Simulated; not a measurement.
# NdSi: one candidate of a structure search, part 2 of 2

The task: take a trial cell of NdSi to zero force and stress.

DFT PBE, scalar-relativistic, plane waves, PAW; 4f electrons in the core of a trivalent norm-conserving potential. Earlier steps stand in the parts before.

## (4) Relaxation on the finer mesh

The end of the coarse run is made exact in the group found at a tolerance of 0.06 Å and reduced to its primitive cell.

input.yaml reads:

```yaml
crystal:
  lattice:
    - [3.7866672906, 0.0, 0.0]
    - [-1.8933336453, 3.2793500693, 0.0]
    - [0.0, 0.0, 4.2765612646]
  atoms:
    - { symbol: Nd, position: [0.6666666667, 0.3333333333, 0.0] }
    - { symbol: Si, position: [0.0, 0.0, 0.5] }
basis:
  ecutwfc: 660
kpoints:
  mp_grid: { grid: [18, 18, 14] }
hamiltonian:
  xc: pbe
  pseudopotentials:
    kind: paw
    paw: { Nd: "pseudopotentials/pbe/nc/lanthanide_3plus/Nd.nc.paw" }
scf:
  occupations: { method: gaussian, width: 0.1 }
output:
  forces: true
  stress: true
  eigenvalues: true
relax:
  adjacent_minimum: "off"
  f_tol: 0.01
  max_steps: 80
  cell: { stress_tol: 0.05 }
```

Run with:

```console
> dft run input.yaml --threads 1 --pin off --max-ram 2560MiB --backend cpu --events-out ev --progress --plain --runs-dir out
```

Output:

```text
Warning: RAYON_NUM_THREADS=1 ignored (pool sized by the plan → 1); use --threads N
Nd: read from a norm-conserving record beside PAW files; such a site has no one-centre terms, and under a hybrid no exact exchange with its core (scaled_semilocal), whatever hamiltonian.pseudopotentials.frozen_core_exchange says
Engine: dft, x86_64-unknown-linux-gnu
Pseudopotentials: kind: paw
Pseudopotential: Nd, nc, valence charge 11, recommended cutoff 653.07327 eV (normal), <dir>
Pseudopotential: Si, paw, valence charge 4, recommended cutoff 420 eV (normal), Si.paw
Functional definition: PBE
  parameter kappa = 0.804
  parameter beta = 0.06672455060314922
  exchange = pbe_x(kappa = kappa, mu = beta*pi^2/3)
  correlation = pbe_c(beta = beta)
Crystal: 2 atoms, lattice volume = 53.106 Å³
Basis set: ecut = 660 eV, 2015 PW (Γ), exchange–correlation on 64×64×72 points (8 copies of the dense FFT grid, shifted against one another)
Bands: 12, of which v1, the nominal top of the filled ones, is band 8 counted from 1 (7 counted from 0)
Symmetry: 12 space group operations
Space group: P-6m2 (ITA 187), of the structure as read, at distance tolerance 3.8e-5 Å
k-points: 296 of 4536 (time reversal used)
Non-local potential: Nd, projectors of the file, l = 0: 2, l = 1: 2, l = 2: 2, l = 3: 1
Non-local potential: Si, projectors of the file, l = 0: 2, l = 1: 2, l = 2: 2
PAW form: soft (Blöchl's): semilocal exchange-correlation on the pseudo side does not see the compensation charge
PAW one-centre angular grid: Si, 110 points (default); XC on 64 Gauss nodes
Initial density: superposition of atomic densities (chi_scale 0.1, normalization cell, long waves kept (reshape's long-wave potential 0.00 eV rms))
Initial wavefunctions: pseudopotential atomic-orbital guess
Functional: x = pbe(κ = 0.804, μ = 0.2195149727645171), c = pbe(β = 0.06672455060314922)
SCF iter   1: F=—  HF=-1676.251612 eV  |F-HF|=—  |Δ(HF+E_count)|=         —  Δρ=2.03e-2  dr2=2.94e-1  ethr=3.10e-3  ⟨swp⟩=5.1  Hψ=21315  notcnv=0
preconditioner: auto → none  [metal: Δε(μ)=0.016 eV  Ē_g=5.850 eV  σ=0.100 eV  W_gap=0.09  n_scr=8 (ndim 8)  ℏωp=13.5 eV  f_vac=0.000  D(μ)=2.13/eV (n_scr^D=20)  sad-step TF]
SCF iter   2: F=—  HF=-1676.207359 eV  |F-HF|=—  |Δ(HF+E_count)|=   4.43e-2  Δρ=1.33e-2  dr2=1.38e-1  ethr=1.96e-3  ⟨swp⟩=1.0  Hψ=5920  notcnv=0
SCF iter   3: F=—  HF=-1676.171053 eV  |F-HF|=—  |Δ(HF+E_count)|=   3.63e-2  Δρ=1.17e-3  dr2=1.23e-3  ethr=9.17e-4  ⟨swp⟩=2.1  Hψ=5822  notcnv=0  defer=1
SCF iter   4: F=—  HF=-1676.171477 eV  |F-HF|=—  |Δ(HF+E_count)|=   4.25e-4  Δρ=1.08e-3  dr2=1.87e-3  ethr=8.21e-6  ⟨swp⟩=2.3  Hψ=5781  notcnv=0  defer=1
SCF iter   5: F=—  HF=-1676.171038 eV  |F-HF|=—  |Δ(HF+E_count)|=   4.39e-4  Δρ=1.47e-4  dr2=2.07e-5  ethr=8.21e-6  ⟨swp⟩=2.0  Hψ=4530  notcnv=0  defer=1
SCF iter   6: F=—  HF=-1676.171037 eV  |F-HF|=—  |Δ(HF+E_count)|=   1.41e-6  Δρ=2.18e-5  dr2=3.28e-7  ethr=1.38e-7  ⟨swp⟩=2.1  Hψ=5710  notcnv=0  defer=24
SCF iter   7: F=-1676.171037 eV  HF=-1676.171037 eV  |F-HF|=9.14e-9  |Δ(HF+E_count)|=  6.72e-10  Δρ=4.80e-6  dr2=1.69e-8  ethr=6.67e-10  ⟨swp⟩=6.9  Hψ=19108  notcnv=0
SCF 1 converged in 7 iterations: F = -1676.171037 eV  dr2 = 1.69e-8
relax step   1: F+E_penalty+E_count = -1676.17103653 eV  Δ(F+E_penalty+E_count) = +0.000e0 eV  max|allowed force component| = 4.626e-17 eV/Å  Δτ_max = 0.0000 Å  P = +0.274 GPa  Ω = 53.106 Å³  (7 SCF iters, dr2 threshold 1.00e-7 eV, accepted)
Crystal: 2 atoms, lattice volume = 53.593 Å³
Basis set: ecut = 660 eV, 2009 PW (Γ), exchange–correlation on 64×64×72 points (8 copies of the dense FFT grid, shifted against one another)
Initial density: handed on by an earlier stage of this run
Initial wavefunctions: those handed on with the density
iter 1 solved again at ethr=2.75e-5 eV; its pass at ethr=3.10e-3 eV (dr2=4.13e-3 eV) is discarded
SCF iter   1: F=—  HF=-1676.176648 eV  |F-HF|=—  |Δ(HF+E_count)|=         —  Δρ=1.66e-3  dr2=3.99e-3  ethr=2.75e-5  ⟨swp⟩=2.1  Hψ=27136  notcnv=0
preconditioner: auto → none  [metal: Δε(μ)=0.007 eV  Ē_g=5.846 eV  σ=0.100 eV  W_gap=0.04  n_scr=8 (ndim 8)  ℏωp=13.4 eV  f_vac=0.000  D(μ)=1.85/eV (n_scr^D=20)]
SCF iter   2: F=—  HF=-1676.175870 eV  |F-HF|=—  |Δ(HF+E_count)|=   7.78e-4  Δρ=7.80e-4  dr2=8.66e-4  ethr=2.66e-5  ⟨swp⟩=2.0  Hψ=4573  notcnv=0
SCF iter   3: F=—  HF=-1676.175644 eV  |F-HF|=—  |Δ(HF+E_count)|=   2.26e-4  Δρ=2.83e-4  dr2=3.19e-5  ethr=5.77e-6  ⟨swp⟩=2.1  Hψ=4374  notcnv=0
SCF iter   4: F=—  HF=-1676.175649 eV  |F-HF|=—  |Δ(HF+E_count)|=   5.33e-6  Δρ=6.68e-5  dr2=1.58e-6  ethr=2.12e-7  ⟨swp⟩=2.5  Hψ=5563  notcnv=0
SCF iter   5: F=-1676.175649 eV  HF=-1676.175649 eV  |F-HF|=1.46e-8  |Δ(HF+E_count)|=   5.57e-7  Δρ=6.75e-6  dr2=3.23e-8  ethr=1.33e-9  ⟨swp⟩=6.1  Hψ=19329  notcnv=0
SCF 2 converged in 5 iterations: F = -1676.175649 eV  dr2 = 3.23e-8
relax step   2: F+E_penalty+E_count = -1676.17564946 eV  Δ(F+E_penalty+E_count) = -4.613e-3 eV  max|allowed force component| = 1.272e-17 eV/Å  Δτ_max = 0.0000 Å  P = +0.178 GPa  Ω = 53.593 Å³  energy of the carried Pulay correction = -8.895e-6 eV  (5 SCF iters, dr2 threshold 2.00e-7 eV, accepted)
Crystal: 2 atoms, lattice volume = 54.190 Å³
Basis set: ecut = 660 eV, 2063 PW (Γ), exchange–correlation on 64×64×72 points (8 copies of the dense FFT grid, shifted against one another)
iter 1 solved again at ethr=2.07e-5 eV; its pass at ethr=3.10e-3 eV (dr2=3.11e-3 eV) is discarded
SCF iter   1: F=—  HF=-1676.177548 eV  |F-HF|=—  |Δ(HF+E_count)|=         —  Δρ=1.47e-3  dr2=2.98e-3  ethr=2.07e-5  ⟨swp⟩=2.1  Hψ=27216  notcnv=0
preconditioner: auto → none  [metal: Δε(μ)=0.002 eV  Ē_g=5.817 eV  σ=0.100 eV  W_gap=0.01  n_scr=8 (ndim 8)  ℏωp=13.3 eV  f_vac=0.000  D(μ)=1.76/eV (n_scr^D=20)]
SCF iter   2: F=—  HF=-1676.176920 eV  |F-HF|=—  |Δ(HF+E_count)|=   6.28e-4  Δρ=6.52e-4  dr2=5.44e-4  ethr=1.99e-5  ⟨swp⟩=2.0  Hψ=4582  notcnv=0
SCF iter   3: F=—  HF=-1676.176780 eV  |F-HF|=—  |Δ(HF+E_count)|=   1.40e-4  Δρ=2.61e-4  dr2=2.61e-5  ethr=3.62e-6  ⟨swp⟩=2.1  Hψ=4444  notcnv=0
SCF iter   4: F=—  HF=-1676.176786 eV  |F-HF|=—  |Δ(HF+E_count)|=   5.24e-6  Δρ=6.41e-5  dr2=1.36e-6  ethr=1.74e-7  ⟨swp⟩=2.3  Hψ=5167  notcnv=0
SCF iter   5: F=-1676.176786 eV  HF=-1676.176786 eV  |F-HF|=1.54e-9  |Δ(HF+E_count)|=   6.67e-7  Δρ=6.01e-6  dr2=1.70e-8  ethr=1.33e-9  ⟨swp⟩=6.2  Hψ=19398  notcnv=0
SCF 3 converged in 5 iterations: F = -1676.176786 eV  dr2 = 1.70e-8
relax step   3: F+E_penalty+E_count = -1676.17678619 eV  Δ(F+E_penalty+E_count) = -1.137e-3 eV  max|allowed force component| = 7.401e-17 eV/Å  Δτ_max = 0.0000 Å  P = -0.045 GPa  Ω = 54.190 Å³  energy of the carried Pulay correction = -1.968e-5 eV  (5 SCF iters, dr2 threshold 2.00e-7 eV, accepted)
Crystal: 2 atoms, lattice volume = 54.060 Å³
Basis set: ecut = 660 eV, 2045 PW (Γ), exchange–correlation on 64×64×72 points (8 copies of the dense FFT grid, shifted against one another)
iter 1 solved again at ethr=1.09e-6 eV; its pass at ethr=3.10e-3 eV (dr2=1.64e-4 eV) is discarded
SCF iter   1: F=—  HF=-1676.176945 eV  |F-HF|=—  |Δ(HF+E_count)|=         —  Δρ=3.48e-4  dr2=1.66e-4  ethr=1.09e-6  ⟨swp⟩=3.1  Hψ=25632  notcnv=0
preconditioner: auto → none  [metal: Δε(μ)=0.005 eV  Ē_g=5.805 eV  σ=0.100 eV  W_gap=0.03  n_scr=8 (ndim 8)  ℏωp=13.4 eV  f_vac=0.000  D(μ)=1.83/eV (n_scr^D=20)]
SCF iter   2: F=—  HF=-1676.176909 eV  |F-HF|=—  |Δ(HF+E_count)|=   3.59e-5  Δρ=1.57e-4  dr2=3.27e-5  ethr=1.09e-6  ⟨swp⟩=2.0  Hψ=4592  notcnv=0
SCF iter   3: F=—  HF=-1676.176900 eV  |F-HF|=—  |Δ(HF+E_count)|=   9.21e-6  Δρ=6.16e-5  dr2=1.45e-6  ethr=2.18e-7  ⟨swp⟩=2.3  Hψ=4815  notcnv=0
SCF iter   4: F=—  HF=-1676.176902 eV  |F-HF|=—  |Δ(HF+E_count)|=   1.70e-6  Δρ=1.66e-5  dr2=9.23e-8  ethr=9.67e-9  ⟨swp⟩=2.2  Hψ=5139  notcnv=0
SCF iter   5: F=-1676.176902 eV  HF=-1676.176902 eV  |F-HF|=1.12e-10  |Δ(HF+E_count)|=   3.65e-8  Δρ=1.52e-6  dr2=1.05e-9  ethr=1.96e-10  ⟨swp⟩=5.5  Hψ=14835  notcnv=0
SCF 4 converged in 5 iterations: F = -1676.176902 eV  dr2 = 1.05e-9
relax step   4: F+E_penalty+E_count = -1676.17690190 eV  Δ(F+E_penalty+E_count) = -1.157e-4 eV  max|allowed force component| = 2.128e-16 eV/Å  Δτ_max = 0.0000 Å  P = -0.007 GPa  Ω = 54.060 Å³  energy of the carried Pulay correction = -1.733e-5 eV  (5 SCF iters, dr2 threshold 2.93e-8 eV, accepted)
Basis set: ecut = 660 eV, 2045 PW (Γ), exchange–correlation on 72×72×72 points (8 copies of the dense FFT grid, shifted against one another)
Initial wavefunctions: pseudopotential atomic-orbital guess (no wavefunctions were taken with the density)
iter 1 solved again at ethr=3.47e-7 eV; its pass at ethr=3.10e-3 eV (dr2=5.21e-5 eV) is discarded
SCF iter   1: F=—  HF=-1676.176915 eV  |F-HF|=—  |Δ(HF+E_count)|=         —  Δρ=8.95e-6  dr2=3.77e-9  ethr=3.47e-7  ⟨swp⟩=3.1  Hψ=31529  notcnv=0
eigensolver tolerance schedule: the retry pair's looser diagonalisation over-reported the residual by 13833.23 of it (diagonalisation noise at an unbounded share of the residual, at the tolerance the schedule requests for it); recorded, not acted on — ethr = c·dr2/N_el stays at c = 1.0e-1
preconditioner: auto → none  [metal: Δε(μ)=0.002 eV  Ē_g=5.808 eV  σ=0.100 eV  W_gap=0.01  n_scr=8 (ndim 8)  ℏωp=13.4 eV  f_vac=0.000  D(μ)=1.82/eV (n_scr^D=20)]
SCF iter   2: F=—  HF=-1676.176914 eV  |F-HF|=—  |Δ(HF+E_count)|=   1.53e-6  Δρ=4.42e-6  dr2=8.12e-10  ethr=2.51e-11  ⟨swp⟩=3.9  Hψ=8316  notcnv=0
SCF iter   3: F=—  HF=-1676.176914 eV  |F-HF|=—  |Δ(HF+E_count)|=   7.33e-9  Δρ=1.26e-6  dr2=2.59e-10  ethr=5.41e-12  ⟨swp⟩=2.0  Hψ=5468  notcnv=0
SCF iter   4: F=-1676.176914 eV  HF=-1676.176914 eV  |F-HF|=9.78e-12  |Δ(HF+E_count)|=  5.67e-10  Δρ=2.59e-7  dr2=1.88e-11  ethr=1.00e-12  ⟨swp⟩=5.6  Hψ=19679  notcnv=0
SCF 5 converged in 4 iterations: F = -1676.176914 eV  dr2 = 1.88e-11
relax step   5: F+E_penalty+E_count = -1676.17691384 eV  Δ(F+E_penalty+E_count) = -1.194e-5 eV  max|allowed force component| = 2.035e-16 eV/Å  Δτ_max = 0.0000 Å  P = -0.007 GPa  Ω = 54.060 Å³  stress off target by 1.94e-2 GPa  SCF on the basis re-selected at this cell (its energy is not comparable with the rows above)  (4 SCF iters)
basis re-selected at this cell: Δ(F+E_penalty+E_count) = -1.194e-5 eV, ΔP = -0.000 GPa vs the last step (what re-selecting the basis moved, of the pressure what is left beyond the Pulay correction that the steps carried, after the strain that the cell walked since its last selection, with what the two solves' SCF thresholds leave and, on support functions, any second-order correction that the steps lacked; it is no measure of the basis error at this ecutwfc). The dense FFT grid was sized anew with the basis: this SCF ran on 36×36×36 points, the steps before it on 32×32×36, so part of this shift can come from that change (see relax.cell in the input reference). This SCF's stress stands 1.94e-2 GPa from its target on what of the cell is left free (relax.cell.stress_tol is 5.00e-2 GPa) and its largest allowed force component is 2.04e-16 eV/Å (relax.f_tol is 1.00e-2 eV/Å): within both
SCF converged after 4 iterations
Free energy (F): -1676.176914 eV
Harris-Foulkes:  -1676.176914 eV  (|F-HF|=9.78e-12)
Internal energy: -1676.167817 eV  (E = F + TS)
E sigma→0 (E₀):  -1676.172366 eV
Entropy (-TS):   -0.009096 eV (-4.548 meV/atom)
Fermi energy:    9.005172 eV
--- Per-component energies (eV) ---
  E_band       = -73.227011
  E_kinetic    = 278.632002
  E_local      = -488.976119  (includes V_loc(G=0)·N_el)
  E_nonlocal   = 78.361324
  E_hartree    = 143.226274
  E_xc         = -309.022859
  E_vxc        = -225.636924  (∫ρ·V_xc dr)
  E_paw        = -512.354056  (= ΣΔE_a)
  E_vpaw       = -2.059781  (= ΣTr[D̂ρ^β])
  E_aug_tail   = 0.000002  (compensation charges beyond the density's cutoff)
  E_ewald      = -866.034385
  E_smearing   = -0.009096  (= −TS)
  E_closure    = 0.000000  (closes the sum)
  Σ components = -1676.176914   (vs F -1676.176914, Δ=0.00e0)
--- Forces (eV/Å), atoms counted from 1 ---
  atom   1  Nd     0.00000000     0.00000000    -0.00000000
  atom   2  Si     0.00000000    -0.00000000    -0.00000000
  max |Σ_I F_I| component: 5.55e-17 eV/Å
--- Stress (GPa, compression-positive) ---
       -0.000938       0.000000      -0.000000
        0.000000      -0.000938       0.000000
       -0.000000       0.000000      -0.019380
  P = ⅓ Tr σ = -0.0071 GPa (-0.071 kbar)
--- Band table (eV; the first three rows and the last of 296) ---
  k-point 0: bands = ["-28.6640", "-9.6648", "-9.6017", "-9.6017", "0.8779", "8.2051", "9.3012", "9.3012", "9.7464", "12.7911", "12.7911", "13.8864"]
  k-point 1: bands = ["-28.6635", "-9.6774", "-9.6009", "-9.6009", "0.9344", "8.0337", "9.3290", "9.3290", "9.8607", "12.5319", "12.5319", "13.9609"]
  k-point 2: bands = ["-28.6624", "-9.7125", "-9.5987", "-9.5987", "1.0987", "7.6077", "9.4104", "9.4104", "10.1485", "12.0520", "12.0520", "14.1582"]
  k-point 295: bands = ["-28.6034", "-9.9850", "-9.9520", "-9.7409", "2.6929", "6.3437", "7.4959", "8.8927", "10.2551", "13.6439", "13.9033", "14.4679"]
--- Relaxed structure (4 steps of the walk, 4 accepted, 1 SCFs on fresh bases) ---
  F+E_penalty+E_count = -1676.17691384 eV   max|allowed force component| = 2.035e-16 eV/Å   (the final SCF, on the basis selected at the relaxed cell)
  cell:  # Å, volume = 54.0595 Å³
    - [3.8534813616974026, 0.0, -3.5570709401742983e-34]
    - [-1.9267406808487013, 3.3372127522398007, 3.732229294687437e-20]
    - [-4.01726125662977e-34, 4.867155654284008e-20, 4.203733597225685]
  atoms:
    - { symbol: Nd, position: [0.6666666666666666, 0.3333333333333333, -2.9904576284918994e-34] }
    - { symbol: Si, position: [-2.775557561562892e-17, 1.1736135598609718e-33, 0.5] }
```

It took 5.7 min on 1 thread of Intel Xeon at 2.50GHz (Skylake/Cascade Lake), shared host; peak memory 0.8 GiB.

The steps of the relaxation:

| step | E - E(step 1) (eV/cell) | largest force component (eV/Å) | pressure (GPa) | volume (Å³) |
| --- | --- | --- | --- | --- |
| 1 | 0.0000 | 0.0000 | 0.27 | 53.11 |
| 2 | -0.0046 | 0.0000 | 0.18 | 53.59 |
| 3 | -0.0057 | 0.0000 | -0.05 | 54.19 |
| 4 | -0.0059 | 0.0000 | -0.01 | 54.06 |
| 5 | -0.0059 | 0.0000 | -0.01 | 54.06 |

Step 1 is the start. Step 5 repeats the geometry before it on a plane-wave basis chosen anew for that cell, so its energy need not be comparable with the rows above.

|  | before | after | change |
| --- | --- | --- | --- |
| a (Å) | 3.787 | 3.853 | +1.8 % |
| b (Å) | 3.787 | 3.853 | +1.8 % |
| c (Å) | 4.277 | 4.204 | -1.7 % |
| volume (Å³/atom) | 26.55 | 27.03 | +1.8 % |
| shortest distance (Å) | 3.058 | 3.061 | +0.1 % |
| space group (0.01 Å) | P-6m2 | P-6m2 | same |

The run keeps the 12 symmetry operations of the start, so it could not have lowered the symmetry.

## (5) Summary of results

This closing draws on all 2 parts. Changes of volume or cell count from the first structure of part 1.

```
                              quantity                                                                       value
symmetry at the end (tolerance 0.05 Å)                                                 space group P-6m2 (No. 187)
                     conventional cell  a = 3.853 Å, b = 3.853 Å, c = 4.204 Å, α = 90.00°, β = 90.00°, γ = 120.00°
                                volume                                                               27.03 Å³/atom
              energy over the elements                                                               -0.19 eV/atom
                       gap on the mesh                                                                none (metal)
```

In words: The space group P-6m2 (No. 187) is kept, and the volume per atom grows by 22.7 % from the first guess. It lies below the elements, which doesn't yet make it stable: competing phases were not computed in this session. No finished test with a distortion of lower symmetry is shown, so the end may be a saddle point. The runs treat Nd without spin-orbit coupling. The lanthanide's 4f electrons sit in the core of its potential, so it is trivalent by construction and shows no f bands or moments.

